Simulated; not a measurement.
**Ca: what the functional changes**

How much do pressure and electronic structure of Ca hang on the functional? The cell is held and solved under LDA, PBEsol, PBE. Some runs scale the volume too.

Computed with an electronic-structure code (DFT, scalar-relativistic, functionals as named in each step, unless a step's input says otherwise).

## 1. Starting point

The structure is tetragonal, space group I4/mmm (No. 139). Conventional cell: a = 4.410 Å, b = 4.410 Å, c = 4.392 Å, α = 90.00°, β = 90.00°, γ = 90.00°. Ca (site symmetry 4/mmm) has 8 Ca at 3.81 Å as nearest neighbours.

As a file:

```cif
data_structure
_symmetry_space_group_name_H-M 'I4/mmm'
_symmetry_Int_Tables_number 139
_cell_length_a 4.4104
_cell_length_b 4.4104
_cell_length_c 4.3922
_cell_angle_alpha 90.000
_cell_angle_beta 90.000
_cell_angle_gamma 90.000
_cell_volume 85.44
loop_
_atom_site_label
_atom_site_type_symbol
_atom_site_symmetry_multiplicity
_atom_site_Wyckoff_symbol
_atom_site_fract_x
_atom_site_fract_y
_atom_site_fract_z
_atom_site_occupancy
Ca1 Ca 2 b 0.00000 0.00000 0.50000 1
```

The file gives the conventional cell by its symmetry; the runs use the cell typed in the input.

## 2. LDA, LAPW

The input, input.yaml:

```yaml
crystal:
  lattice:
    - [-2.2052049036, 2.2052049036, 2.19611481]
    - [2.2052049036, -2.2052049036, 2.19611481]
    - [2.2052049036, 2.2052049036, -2.19611481]
  atoms:
    - { symbol: Ca, position: [0.5, 0.5, 0.0] }
kpoints:
  mp_grid: { grid: [11, 11, 11] }
  band_path:
    path:
      - [0.0, 0.0, 0.0]
      - [0.0, 0.0, 0.5]
      - [-0.5, 0.5, 0.5]
      - [0.0, 0.0, 0.0]
      - [0.4979431938, 0.4979431938, -0.4979431938]
      - [-0.4979431938, 0.5020568062, 0.4979431938]
      - [-0.5, 0.5, 0.5]
      - [0.0, 0.0, 0.5]
      - [0.25, 0.25, 0.25]
    npoints: 5
scf:
  occupations: { method: fermi_dirac, width: 0.03 }
hamiltonian:
  xc: lda
  pseudopotentials: { kind: all_electron, lapw: { basis_error: 0.0005 } }
output:
  forces: true
  stress: true
  eigenvalues: true
```

The log of the run, cut to the lines that bear on the results:

```text
LAPW: plane waves up to 5.036 Å⁻¹, error target 5.0e-4 eV per atom; small_component_spin mean_spin; Ca in spheres of 1.907 Å, 10 of its electrons in bands, Dirac shells []
[...]
Pseudopotentials: kind: all_electron
Pseudopotential: Ca, LAPW, valence charge 10, Koelling and Harmon's equation, gaussian nucleus
Functional definition: SPW92
[...]
Crystal: 1 atoms, lattice volume = 42.718 Å³
Basis set: ecut = 96.64286770370282 eV, 87 PW (Γ), exchange–correlation at level 2
Bands: 9, of which v1, the nominal top of the filled ones, is band 5 counted from 1 (4 counted from 0)
Symmetry: 16 space group operations
Space group: I4/mmm (ITA 139), of the structure as read, at distance tolerance 3.5e-5 Å
k-points: 126 of 1331
[...]
SCF iter   1: F=—  HF=-18470.263264 eV  |F-HF|=—  |Δ(HF+E_count)|=         —  Δρ=2.60e-3  dr2=4.03e-3  ethr=4.02e-5  ⟨swp⟩=3.7  Hψ=9251  notcnv=0
[...]
SCF iter   7: F=-18470.263295 eV  HF=-18470.263295 eV  |F-HF|=2.86e-9  |Δ(HF+E_count)|=   5.66e-8  Δρ=2.98e-6  dr2=3.66e-9  ethr=4.22e-9  ⟨swp⟩=2.0  Hψ=3569  notcnv=0
[...]
NSCF: frozen V_eff on 41 k-points
SCF converged after 7 iterations
Free energy (F): -18470.263295 eV
[...]
E sigma→0 (E₀):  -18470.260825 eV
Entropy (-TS):   -0.004940 eV (-4.940 meV/atom)
Fermi energy:    5.000246 eV
[...]
--- Forces (eV/Å), atoms counted from 1 ---
  atom   1  Ca     0.00000000     0.00000000     0.00000000
[...]
--- Stress (GPa, compression-positive) ---
       -1.914934       0.000000       0.000000
        0.000000      -1.914934       0.000000
        0.000000       0.000000      -1.935904
  P = ⅓ Tr σ = -1.9219 GPa (-19.219 kbar)
--- Band table (eV; the first three rows and the last of 126) ---
  k-point 0: bands = ["-36.7302", "-17.8831", "-17.8821", "-17.8821", "0.9448", "7.1230", "7.1411", "7.1411", "8.1779"]
[...]
```

It took 4.8 s on 1 thread, shared host.

This run gives: pressure -1.92 GPa; no gap.

## 3. LDA, PAW

input.yaml, as its differences from that of step 2:

```diff
@@ -25,3 +25,3 @@
   xc: lda
-  pseudopotentials: { kind: all_electron, lapw: { basis_error: 0.0005 } }
+  pseudopotentials: { kind: paw }
 output:
@@ -30 +30,2 @@
   eigenvalues: true
+  efg: { contact_densities: true }
```

The log of the run, cut to the lines that bear on the results:

```text
[...]
Pseudopotentials: kind: paw
Pseudopotential: Ca, paw, valence charge 10, recommended cutoff 420 eV (normal)
Functional definition: SPW92
[...]
Crystal: 1 atoms, lattice volume = 42.718 Å³
Basis set: ecut = 420 eV, 871 PW (Γ)
Bands: 9, of which v1, the nominal top of the filled ones, is band 5 counted from 1 (4 counted from 0)
Symmetry: 16 space group operations
Space group: I4/mmm (ITA 139), of the structure as read, at distance tolerance 3.5e-5 Å
k-points: 126 of 1331
[...]
SCF iter   1: F=—  HF=-1772.560434 eV  |F-HF|=—  |Δ(HF+E_count)|=         —  Δρ=3.77e-3  dr2=2.92e-3  ethr=1.77e-3  ⟨swp⟩=6.3  Hψ=9854  notcnv=0
[...]
SCF iter   6: F=-1772.560420 eV  HF=-1772.560420 eV  |F-HF|=4.50e-10  |Δ(HF+E_count)|=   3.08e-8  Δρ=1.62e-6  dr2=1.04e-9  ethr=2.28e-10  ⟨swp⟩=1.3  Hψ=3480  notcnv=0
[...]
NSCF: frozen V_eff on 41 k-points
SCF converged after 6 iterations
Free energy (F): -1772.560420 eV
[...]
E sigma→0 (E₀):  -1772.557950 eV
Entropy (-TS):   -0.004941 eV (-4.941 meV/atom)
Fermi energy:    4.714529 eV
[...]
--- Forces (eV/Å), atoms counted from 1 ---
  atom   1  Ca     0.00000000     0.00000000     0.00000000
[...]
--- Stress (GPa, compression-positive) ---
       -1.914268      -0.000000       0.000000
       -0.000000      -1.914268       0.000000
       -0.000000       0.000000      -1.935224
  P = ⅓ Tr σ = -1.9213 GPa (-19.213 kbar)
--- PAW observables at the nuclei: V_zz in 10²¹ V/m², potentials from the cell's mean, atoms counted from 1 ---
  atom   1  Ca V_zz =    +0.031425   η = 0.0000   by run symmetry: allowed
            electrostatic potential = -2209.440300 V   contact ρ = 40976.012290 e/Å³
--- Band table (eV; the first three rows and the last of 126) ---
  k-point 0: bands = ["-37.0230", "-18.1790", "-18.1781", "-18.1781", "0.6594", "6.8368", "6.8548", "6.8548", "7.8905"]
[...]
```

It took 3.8 s on 1 thread, shared host.

Result: pressure -1.92 GPa; no gap; Vzz Ca 0.03 (η = 0.00) (10²¹ V/m²).

## 4. LDA, LAPW, volume × 0.96

The input, input.yaml:

```yaml
crystal:
  lattice:
    - [-2.1754011838, 2.1754011838, 2.1664339444]
    - [2.1754011838, -2.1754011838, 2.1664339444]
    - [2.1754011838, 2.1754011838, -2.1664339444]
  atoms:
    - { symbol: Ca, position: [0.5, 0.5, 0.0] }
kpoints:
  mp_grid: { grid: [11, 11, 11] }
scf:
  occupations: { method: fermi_dirac, width: 0.03 }
hamiltonian:
  xc: lda
  pseudopotentials: { kind: all_electron, lapw: { basis_error: 0.0005 } }
output:
  forces: true
  stress: true
  eigenvalues: true
```

The log of the run, cut to the lines that bear on the results:

```text
LAPW: plane waves up to 5.129 Å⁻¹, error target 5.0e-4 eV per atom; small_component_spin mean_spin; Ca in spheres of 1.881 Å, 10 of its electrons in bands, Dirac shells []
[...]
Pseudopotentials: kind: all_electron
Pseudopotential: Ca, LAPW, valence charge 10, Koelling and Harmon's equation, gaussian nucleus
Functional definition: SPW92
[...]
Crystal: 1 atoms, lattice volume = 41.009 Å³
Basis set: ecut = 100.2306348113994 eV, 87 PW (Γ), exchange–correlation at level 2
Bands: 9, of which v1, the nominal top of the filled ones, is band 5 counted from 1 (4 counted from 0)
Symmetry: 16 space group operations
Space group: I4/mmm (ITA 139), of the structure as read, at distance tolerance 3.4e-5 Å
k-points: 126 of 1331
[...]
SCF iter   1: F=—  HF=-18470.282705 eV  |F-HF|=—  |Δ(HF+E_count)|=         —  Δρ=2.58e-3  dr2=3.65e-3  ethr=3.64e-5  ⟨swp⟩=3.7  Hψ=9331  notcnv=0
[...]
SCF iter   7: F=-18470.281233 eV  HF=-18470.281233 eV  |F-HF|=2.48e-9  |Δ(HF+E_count)|=   5.24e-8  Δρ=2.99e-6  dr2=3.63e-9  ethr=4.01e-9  ⟨swp⟩=2.0  Hψ=3569  notcnv=0
[...]
SCF converged after 7 iterations
Free energy (F): -18470.281233 eV
[...]
E sigma→0 (E₀):  -18470.278878 eV
Entropy (-TS):   -0.004709 eV (-4.709 meV/atom)
Fermi energy:    5.295960 eV
[...]
--- Forces (eV/Å), atoms counted from 1 ---
  atom   1  Ca     0.00000000     0.00000000    -0.00000000
[...]
--- Stress (GPa, compression-positive) ---
       -1.419384      -0.000000       0.000000
       -0.000000      -1.419384       0.000000
        0.000000       0.000000      -1.440422
  P = ⅓ Tr σ = -1.4264 GPa (-14.264 kbar)
--- Band table (eV; the first three rows and the last of 126) ---
  k-point 0: bands = ["-36.3308", "-17.4788", "-17.4776", "-17.4776", "1.1673", "7.4797", "7.4986", "7.4986", "8.5813"]
[...]
```

Wall time 4.1 s (1 thread, shared host).

Read from it: pressure -1.43 GPa; no gap.

## 5. LDA, PAW, volume × 0.96

input.yaml, as its differences from that of step 4:

```diff
@@ -13,3 +13,3 @@
   xc: lda
-  pseudopotentials: { kind: all_electron, lapw: { basis_error: 0.0005 } }
+  pseudopotentials: { kind: paw }
 output:
@@ -18 +18,2 @@
   eigenvalues: true
+  efg: { contact_densities: true }
```

The log of the run, cut to the lines that bear on the results:

```text
[...]
Pseudopotentials: kind: paw
Pseudopotential: Ca, paw, valence charge 10, recommended cutoff 420 eV (normal)
Functional definition: SPW92
[...]
Crystal: 1 atoms, lattice volume = 41.009 Å³
Basis set: ecut = 420 eV, 791 PW (Γ)
Bands: 9, of which v1, the nominal top of the filled ones, is band 5 counted from 1 (4 counted from 0)
Symmetry: 16 space group operations
Space group: I4/mmm (ITA 139), of the structure as read, at distance tolerance 3.4e-5 Å
k-points: 126 of 1331
[...]
SCF iter   1: F=—  HF=-1772.578279 eV  |F-HF|=—  |Δ(HF+E_count)|=         —  Δρ=3.83e-3  dr2=2.78e-3  ethr=1.77e-3  ⟨swp⟩=6.3  Hψ=9862  notcnv=0
[...]
SCF iter   6: F=-1772.578333 eV  HF=-1772.578333 eV  |F-HF|=6.18e-10  |Δ(HF+E_count)|=   1.89e-8  Δρ=1.54e-6  dr2=8.01e-10  ethr=2.11e-10  ⟨swp⟩=1.3  Hψ=3486  notcnv=0
[...]
SCF converged after 6 iterations
Free energy (F): -1772.578333 eV
[...]
E sigma→0 (E₀):  -1772.575971 eV
Entropy (-TS):   -0.004724 eV (-4.724 meV/atom)
Fermi energy:    4.998565 eV
[...]
--- Forces (eV/Å), atoms counted from 1 ---
  atom   1  Ca     0.00000000     0.00000000     0.00000000
[...]
--- Stress (GPa, compression-positive) ---
       -1.417829      -0.000000       0.000000
       -0.000000      -1.417829       0.000000
        0.000000      -0.000000      -1.439078
  P = ⅓ Tr σ = -1.4249 GPa (-14.249 kbar)
--- PAW observables at the nuclei: V_zz in 10²¹ V/m², potentials from the cell's mean, atoms counted from 1 ---
  atom   1  Ca V_zz =    +0.031279   η = 0.0000   by run symmetry: allowed
            electrostatic potential = -2209.850050 V   contact ρ = 40976.192480 e/Å³
--- Band table (eV; the first three rows and the last of 126) ---
  k-point 0: bands = ["-36.6355", "-17.7866", "-17.7854", "-17.7854", "0.8701", "7.1817", "7.2006", "7.2006", "8.2820"]
[...]
```

Run time: 2.7 s. Hardware: 1 thread, shared host.

In short: pressure -1.42 GPa; no gap; Vzz Ca 0.03 (η = 0.00) (10²¹ V/m²).

## 6. PBEsol, LAPW

The input, input.yaml:

```yaml
crystal:
  lattice:
    - [-2.2052049036, 2.2052049036, 2.19611481]
    - [2.2052049036, -2.2052049036, 2.19611481]
    - [2.2052049036, 2.2052049036, -2.19611481]
  atoms:
    - { symbol: Ca, position: [0.5, 0.5, 0.0] }
kpoints:
  mp_grid: { grid: [11, 11, 11] }
  band_path:
    path:
      - [0.0, 0.0, 0.0]
      - [0.0, 0.0, 0.5]
      - [-0.5, 0.5, 0.5]
      - [0.0, 0.0, 0.0]
      - [0.4979431938, 0.4979431938, -0.4979431938]
      - [-0.4979431938, 0.5020568062, 0.4979431938]
      - [-0.5, 0.5, 0.5]
      - [0.0, 0.0, 0.5]
      - [0.25, 0.25, 0.25]
    npoints: 5
scf:
  occupations: { method: fermi_dirac, width: 0.03 }
hamiltonian:
  xc: pbesol
  pseudopotentials: { kind: all_electron, lapw: { basis_error: 0.0005 } }
output:
  forces: true
  stress: true
  eigenvalues: true
```

The log of the run, cut to the lines that bear on the results:

```text
LAPW: plane waves up to 5.027 Å⁻¹, error target 5.0e-4 eV per atom; small_component_spin mean_spin; Ca in spheres of 1.907 Å, 10 of its electrons in bands, Dirac shells []
[...]
Pseudopotentials: kind: all_electron
Pseudopotential: Ca, LAPW, valence charge 10, Koelling and Harmon's equation, gaussian nucleus
Functional definition: PBEsol
[...]
Crystal: 1 atoms, lattice volume = 42.718 Å³
Basis set: ecut = 96.274608548997 eV, 87 PW (Γ), exchange–correlation at level 2
Bands: 9, of which v1, the nominal top of the filled ones, is band 5 counted from 1 (4 counted from 0)
Symmetry: 16 space group operations
Space group: I4/mmm (ITA 139), of the structure as read, at distance tolerance 3.5e-5 Å
k-points: 126 of 1331
[...]
SCF iter   1: F=—  HF=-18491.329003 eV  |F-HF|=—  |Δ(HF+E_count)|=         —  Δρ=2.85e-3  dr2=4.87e-3  ethr=4.87e-5  ⟨swp⟩=3.5  Hψ=9171  notcnv=0
[...]
SCF iter   7: F=-18491.332716 eV  HF=-18491.332716 eV  |F-HF|=1.07e-9  |Δ(HF+E_count)|=   1.82e-8  Δρ=2.54e-6  dr2=2.20e-9  ethr=4.40e-9  ⟨swp⟩=2.0  Hψ=3569  notcnv=0
[...]
NSCF: frozen V_eff on 41 k-points
SCF converged after 7 iterations
Free energy (F): -18491.332716 eV
[...]
E sigma→0 (E₀):  -18491.330275 eV
Entropy (-TS):   -0.004881 eV (-4.881 meV/atom)
Fermi energy:    5.121587 eV
[...]
--- Forces (eV/Å), atoms counted from 1 ---
  atom   1  Ca     0.00000000    -0.00000000     0.00000000
[...]
--- Stress (GPa, compression-positive) ---
       -0.847092       0.000000       0.000000
        0.000000      -0.847092      -0.000000
        0.000000      -0.000000      -0.863816
  P = ⅓ Tr σ = -0.8527 GPa (-8.527 kbar)
--- Band table (eV; the first three rows and the last of 126) ---
  k-point 0: bands = ["-36.8050", "-17.7956", "-17.7948", "-17.7948", "1.0693", "7.3737", "7.3921", "7.3921", "8.4279"]
[...]
```

Run time: 4.8 s. Hardware: 1 thread, shared host.

This run gives: pressure -0.85 GPa; no gap.

(Continued in part 2 of 2.)
